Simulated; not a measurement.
# C2H5NO2Si: a spread of methods and bases, part 2 of 2

Gaussian basis; the settings change from run to run.

## 7. r2SCAN/def2-SVPD

This run has coordinates scaled by 1.05, finite nuclei, D3(BJ) dispersion.

File in.yaml:

```yaml
crystal:
  periodic: [false, false, false]
  atoms:
    - {symbol: C, position_ang: [-0.354934, -0.876733, 1.321276]}
    - {symbol: Si, position_ang: [0.392610, 0.093165, -0.179425]}
    - {symbol: O, position_ang: [2.059686, 0.401955, 0.001781]}
    - {symbol: N, position_ang: [-0.151219, -0.364332, -1.884832]}
    - {symbol: C, position_ang: [-0.782362, 0.818232, -1.821898]}
    - {symbol: O, position_ang: [-0.562457, 1.568741, -0.611256]}
    - {symbol: H, position_ang: [0.136829, -1.908151, 1.425235]}
    - {symbol: H, position_ang: [-1.480267, -1.029970, 1.167658]}
    - {symbol: H, position_ang: [-0.201728, -0.302638, 2.303415]}
    - {symbol: H, position_ang: [2.492347, 0.245233, 0.895468]}
    - {symbol: H, position_ang: [-1.479833, 1.294651, -2.595792]}
basis:
  gaussian: {orbitals: def2-SVPD, nuclear_model: gaussian}
hamiltonian: {xc: {name: r2SCAN}, dispersion: d3bj}
output: {forces: true}
```

Launch:

```sh
$ dft run in.yaml --threads 4 --pin off --events-out ev --progress --plain --max-ram 10444MiB
```

The program printed, shortened:

```text
Warning: the engine holds no damping parameters fitted to this dispersion correction and functional, so the run takes those fitted to r2scan beside the three-body term, which d3bj leaves out (hamiltonian.dispersion, under Limitations)
Functional definition: r2SCAN
  name "r2SCAN"
  cite "Furness, Kaplan, Ning, Perdew & Sun, J. Phys. Chem. Lett. 11, 8208 (2020) doi:10.1021/acs.jpclett.0c02405"
  cite "Furness, Kaplan, Ning, Perdew & Sun, J. Phys. Chem. Lett. 11, 9248 (2020) doi:10.1021/acs.jpclett.0c03077"
  parent r2scan
[...]
1431 factors; their error is unknown
[...]
mean field -15606.03937632 eV, -573.5113689262 hartree, gradient 1.4e-5 eV, S^2 0.000000; 0 other end points of the search recorded, 0 dependent functions left out
[...]
reference -15606.03939244 eV, -573.5113695186 hartree; 27, 27 occupied and 143, 143 virtual orbitals, 1431 factors
Total energy: -15606.10433575 eV, -573.5137561412 hartree
Atom 0 at    -0.354934    -0.876733     1.321276 Å, force    -0.059324    -0.029527     0.054632 eV/Å
Atom 1 at     0.392610     0.093165    -0.179425 Å, force     0.012535    -0.007602    -0.064924 eV/Å
Atom 2 at     2.059686     0.401955     0.001781 Å, force    -0.602263    -0.491987     1.380895 eV/Å
Atom 3 at    -0.151219    -0.364332    -1.884832 Å, force    -1.110346     3.150677     1.294163 eV/Å
Atom 4 at    -0.782362     0.818232    -1.821898 Å, force     1.012532    -1.226190     0.688336 eV/Å
Atom 5 at    -0.562457     1.568741    -0.611256 Å, force     0.213316    -1.849685    -1.500710 eV/Å
Atom 6 at     0.136829    -1.908151     1.425235 Å, force    -0.571634     1.246936    -0.147599 eV/Å
Atom 7 at    -1.480267    -1.029970     1.167658 Å, force     1.361724     0.203528     0.152984 eV/Å
Atom 8 at    -0.201728    -0.302638     2.303415 Å, force    -0.169133    -0.667978    -1.189178 eV/Å
Atom 9 at     2.492347     0.245233     0.895468 Å, force    -0.967830     0.255156    -1.667136 eV/Å
Atom 10 at    -1.479833     1.294651    -2.595792 Å, force     0.880422    -0.583329     0.998538 eV/Å
Dipole moment:    -0.018588    -0.130275     0.643552 e Å
```

Wall time 4.1 s (4 threads of Arm Neoverse V2, shared host).

Largest force 3.583 eV/Å, dipole 3.16 D.

## 8. RPA/def2-SVP

Set apart from the defaults: charge +1, multiplicity 2, finite nuclei, a point charge of -1.00 e beside it.

File in.yaml:

```yaml
crystal:
  periodic: [false, false, false]
  atoms:
    - {symbol: C, position_ang: [-0.338032, -0.834984, 1.258358]}
    - {symbol: Si, position_ang: [0.373914, 0.088728, -0.170881]}
    - {symbol: O, position_ang: [1.961605, 0.382814, 0.001696]}
    - {symbol: N, position_ang: [-0.144019, -0.346982, -1.795078]}
    - {symbol: C, position_ang: [-0.745106, 0.779269, -1.735141]}
    - {symbol: O, position_ang: [-0.535674, 1.494039, -0.582148]}
    - {symbol: H, position_ang: [0.130313, -1.817287, 1.357366]}
    - {symbol: H, position_ang: [-1.409778, -0.980924, 1.112055]}
    - {symbol: H, position_ang: [-0.192122, -0.288227, 2.193729]}
    - {symbol: H, position_ang: [2.373664, 0.233555, 0.852826]}
    - {symbol: H, position_ang: [-1.409365, 1.233001, -2.472183]}
basis:
  gaussian: {orbitals: def2-SVP, nuclear_model: gaussian, point_charges: [{charge: -1.00, position_ang: [5.525, 0.746, -0.630]}]}
total_charge: 1
magnetization: {spin_polarized: true, initial_magnetization: 1}
hamiltonian: {xc: {name: HF}}
correlation: {method: rpa}
```

Launched as before.

The program printed:

```text
Functional definition: HF
  name "HF"
  cite "Fock, Z. Phys. 61, 126 (1930) doi:10.1007/BF01340294"
  parent pbe
  exchange = exact_x
  correlation = 0
1118 factors; integrals over basis functions are off by at most 1.2e-3 eV
mean field evaluation 1: about -15537.6897 eV, gradient 3.9e1 eV
mean field evaluation 2: about -15537.6945 eV, gradient 3.9e1 eV
mean field evaluation 4: about -15544.3628 eV, gradient 4.7e0 eV
mean field evaluation 8: about -15545.0271 eV, gradient 9.0e-1 eV
mean field evaluation 16: about -15545.0821 eV, gradient 3.6e-6 eV
mean field evaluation 32: about -15544.9714 eV, gradient 5.0e-2 eV
mean field -15545.08212686 eV, -571.2712313270 hartree, gradient 3.6e-6 eV, S^2 0.798391; 7 other end points of the search recorded, 0 dependent functions left out
10 core orbitals not correlated: weight in the atoms' cores, before any rotation towards them, 1.000 or more for the frozen orbitals, at most 0.000 for the correlated occupied ones
reference -15545.08212686 eV, -571.2712313270 hartree; 17, 16 occupied and 86, 87 virtual orbitals, 1118 factors
Total energy: -15570.88076391 eV, -572.2193137517 hartree
```

Wall time 4.8 s (4 threads of Arm Neoverse V2, shared host).

⟨S²⟩ 0.798.

## 9. r2SCAN50/def2-mTZVPP

This run has atoms shaken by 0.15 Å, D3(BJ) with three-body dispersion.

File in.yaml:

```yaml
crystal:
  periodic: [false, false, false]
  atoms:
    - {symbol: C, position_ang: [-0.673780, -1.047165, 1.492880]}
    - {symbol: Si, position_ang: [0.529102, 0.181902, -0.345623]}
    - {symbol: O, position_ang: [2.082910, 0.467029, -0.093871]}
    - {symbol: N, position_ang: [-0.229247, -0.341477, -2.032753]}
    - {symbol: C, position_ang: [-0.725147, 0.678931, -1.684288]}
    - {symbol: O, position_ang: [-0.380585, 1.273630, -0.562861]}
    - {symbol: H, position_ang: [0.321742, -1.893322, 1.239145]}
    - {symbol: H, position_ang: [-1.462070, -0.868946, 0.838724]}
    - {symbol: H, position_ang: [-0.343589, -0.389854, 2.313080]}
    - {symbol: H, position_ang: [2.434990, 0.205642, 0.965264]}
    - {symbol: H, position_ang: [-1.309191, 0.995874, -2.396871]}
basis:
  gaussian: {orbitals: def2-mTZVPP}
hamiltonian: {xc: {name: r2SCAN50}, dispersion: d3bjatm}
output: {forces: true}
```

Same command.

The program printed, shortened:

```text
Functional definition: r2SCAN50
  name "r2SCAN50"
  cite "Bursch, Neugebauer, Ehlert & Grimme, J. Chem. Phys. 156, 134105 (2022) doi:10.1063/5.0086040"
  cite "Furness, Kaplan, Ning, Perdew & Sun, J. Phys. Chem. Lett. 11, 8208 (2020) doi:10.1021/acs.jpclett.0c02405"
  cite "Furness, Kaplan, Ning, Perdew & Sun, J. Phys. Chem. Lett. 11, 9248 (2020) doi:10.1021/acs.jpclett.0c03077"
  parent r2scan
[...]
1486 factors; integrals over basis functions are off by at most 1.1e-3 eV
[...]
mean field -15608.17172369 eV, -573.5897312467 hartree, gradient 1.6e-5 eV, S^2 0.000000; 0 other end points of the search recorded, 0 dependent functions left out
[...]
reference -15608.17172996 eV, -573.5897314772 hartree; 27, 27 occupied and 135, 135 virtual orbitals, 1486 factors
Total energy: -15608.25919997 eV, -573.5929459409 hartree
[...]
Atom 1 at     0.529102     0.181902    -0.345623 Å, force     5.821587   -12.034263     4.486710 eV/Å
Atom 2 at     2.082910     0.467029    -0.093871 Å, force     2.199549    -1.224453     5.289008 eV/Å
Atom 3 at    -0.229247    -0.341477    -2.032753 Å, force     5.380885    -5.455253     2.007975 eV/Å
Atom 4 at    -0.725147     0.678931    -1.684288 Å, force    -2.208505     2.094123    -1.465719 eV/Å
Atom 5 at    -0.380585     1.273630    -0.562861 Å, force    -6.573288    10.807171    -0.235983 eV/Å
Atom 6 at     0.321742    -1.893322     1.239145 Å, force    -4.235955     2.197356     0.934502 eV/Å
Atom 7 at    -1.462070    -0.868946     0.838724 Å, force    -1.503282    -0.416280    -0.466065 eV/Å
Atom 8 at    -0.343589    -0.389854     2.313080 Å, force    -0.907173    -0.434215    -0.546743 eV/Å
Atom 9 at     2.434990     0.205642     0.965264 Å, force    -1.863723     1.318786    -5.569766 eV/Å
Atom 10 at    -1.309191     0.995874    -2.396871 Å, force    -4.271424     3.750034    -2.517945 eV/Å
Dipole moment:     0.262450     0.327618     0.345056 e Å
```

It took 4.4 s on 4 threads of Arm Neoverse V2, shared host.

Largest force 14.101 eV/Å, dipole 2.61 D.

## 10. wPBEh/cc-pVTZ-DK

This run has the search for lower states set to light.

File in.yaml:

```yaml
crystal:
  periodic: [false, false, false]
  atoms:
    - {symbol: C, position_ang: [-0.338032, -0.834984, 1.258358]}
    - {symbol: Si, position_ang: [0.373914, 0.088728, -0.170881]}
    - {symbol: O, position_ang: [1.961605, 0.382814, 0.001696]}
    - {symbol: N, position_ang: [-0.144019, -0.346982, -1.795078]}
    - {symbol: C, position_ang: [-0.745106, 0.779269, -1.735141]}
    - {symbol: O, position_ang: [-0.535674, 1.494039, -0.582148]}
    - {symbol: H, position_ang: [0.130313, -1.817287, 1.357366]}
    - {symbol: H, position_ang: [-1.409778, -0.980924, 1.112055]}
    - {symbol: H, position_ang: [-0.192122, -0.288227, 2.193729]}
    - {symbol: H, position_ang: [2.373664, 0.233555, 0.852826]}
    - {symbol: H, position_ang: [-1.409365, 1.233001, -2.472183]}
basis:
  gaussian: {orbitals: cc-pVTZ-DK}
hamiltonian: {xc: {name: wPBEh}}
scf: {lower_state_search: light}
output: {forces: true}
```

The command is unchanged.

The program printed, shortened:

```text
Functional definition: wPBEh
  name "wPBEh"
  cite "Heyd, Scuseria & Ernzerhof, J. Chem. Phys. 118, 8207 (2003) doi:10.1063/1.1564060"
  cite "Krukau, Vydrov, Izmaylov & Scuseria, J. Chem. Phys. 125, 224106 (2006) doi:10.1063/1.2404663"
  cite "Heyd & Scuseria, J. Chem. Phys. 120, 7274 (2004) doi:10.1063/1.1668634"
  cite "Ernzerhof & Perdew, J. Chem. Phys. 109, 3313 (1998) doi:10.1063/1.476928"
  cite "Perdew, Burke & Ernzerhof, Phys. Rev. Lett. 77, 3865 (1996) doi:10.1103/PhysRevLett.77.3865"
  parent pbe
[...]
1445 factors; their error is unknown
114 factors; integrals over basis functions are off by at most 3.6e-7 eV
[...]
mean field -15632.77772306 eV, -574.4939850451 hartree, gradient 6.7e-5 eV, S^2 0.000000; 0 other end points of the search recorded, 0 dependent functions left out
[...]
Atom 1 at     0.373914     0.088728    -0.170881 Å, force    -0.024794    -0.158552     0.138152 eV/Å
Atom 2 at     1.961605     0.382814     0.001696 Å, force     0.305455     0.045977     0.081302 eV/Å
Atom 3 at    -0.144019    -0.346982    -1.795078 Å, force    -0.067732    -0.004134    -0.167707 eV/Å
Atom 4 at    -0.745106     0.779269    -1.735141 Å, force    -0.026584     0.000237    -0.062667 eV/Å
Atom 5 at    -0.535674     1.494039    -0.582148 Å, force    -0.115868     0.189803    -0.052327 eV/Å
Atom 6 at     0.130313    -1.817287     1.357366 Å, force    -0.020733     0.034725     0.004831 eV/Å
Atom 7 at    -1.409778    -0.980924     1.112055 Å, force     0.039656     0.000751     0.013090 eV/Å
Atom 8 at    -0.192122    -0.288227     2.193729 Å, force    -0.006664    -0.026635    -0.028669 eV/Å
Atom 9 at     2.373664     0.233555     0.852826 Å, force    -0.039720     0.012731    -0.067515 eV/Å
Atom 10 at    -1.409365     1.233001    -2.472183 Å, force     0.023775    -0.019023     0.023381 eV/Å
Dipole moment:     0.012145    -0.083959     0.635852 e Å
```

Wall time 5.5 s (4 threads of Arm Neoverse V2, shared host); peak memory 0.82 GiB.

Largest force 0.319 eV/Å, dipole 3.08 D.

## 11. The runs in one table

```
               level  charge  multiplicity               geometry  functions  energy (eV)   time
       wB97X/cc-pVDZ       0             1                relaxed        113   -15616.865    3 s
       B3LYP/cc-pVDZ      -1             2                relaxed        113   -15617.213    9 s
     wB97M-V/pcseg-2       0             1                 scaled        254   -15607.104   11 s
   B2PLYP/def2-TZVPD       0             1                 shaken        279   -15613.842    6 s
        HF/6-31++G**       1             2                relaxed        148   -15551.380   12 s
    r2SCAN/def2-SVPD       0             1                 scaled        170   -15606.104  4.1 s
        RPA/def2-SVP       1             2  relaxed, point charge        113   -15570.881  4.8 s
r2SCAN50/def2-mTZVPP       0             1                 shaken        162   -15608.259  4.4 s
    wPBEh/cc-pVTZ-DK       0             1                relaxed        254   -15632.778  5.5 s
```

## 12. Summary of results

This closing draws on all 2 parts.

| quantity | value |
| --- | --- |
| runs | 9 |
| quickest | wB97X/cc-pVDZ, 3 s |
| slowest | HF/6-31++G**, 12 s |
| spread of total energies, same state and geometry | 15.9 eV |

In words: Run time spans a factor of 4, from wB97X/cc-pVDZ to HF/6-31++G**. The jobs differ in tasks and options as well as level. Total energies at one charge and spin differ by 16 eV between levels, so only differences within one level mean anything. Some of these runs are scalar-relativistic and others not, which shifts the totals of all-electron atoms past neon by eV; core potentials, where a basis has them, take the core out of the total altogether. At the PBE0-D4/def2-TZVP geometry and in the same state, runs without warnings or point charges leave forces up to 0.32 eV/Å (wPBEh/cc-pVTZ-DK), against 14.1 eV/Å where the atoms were moved.
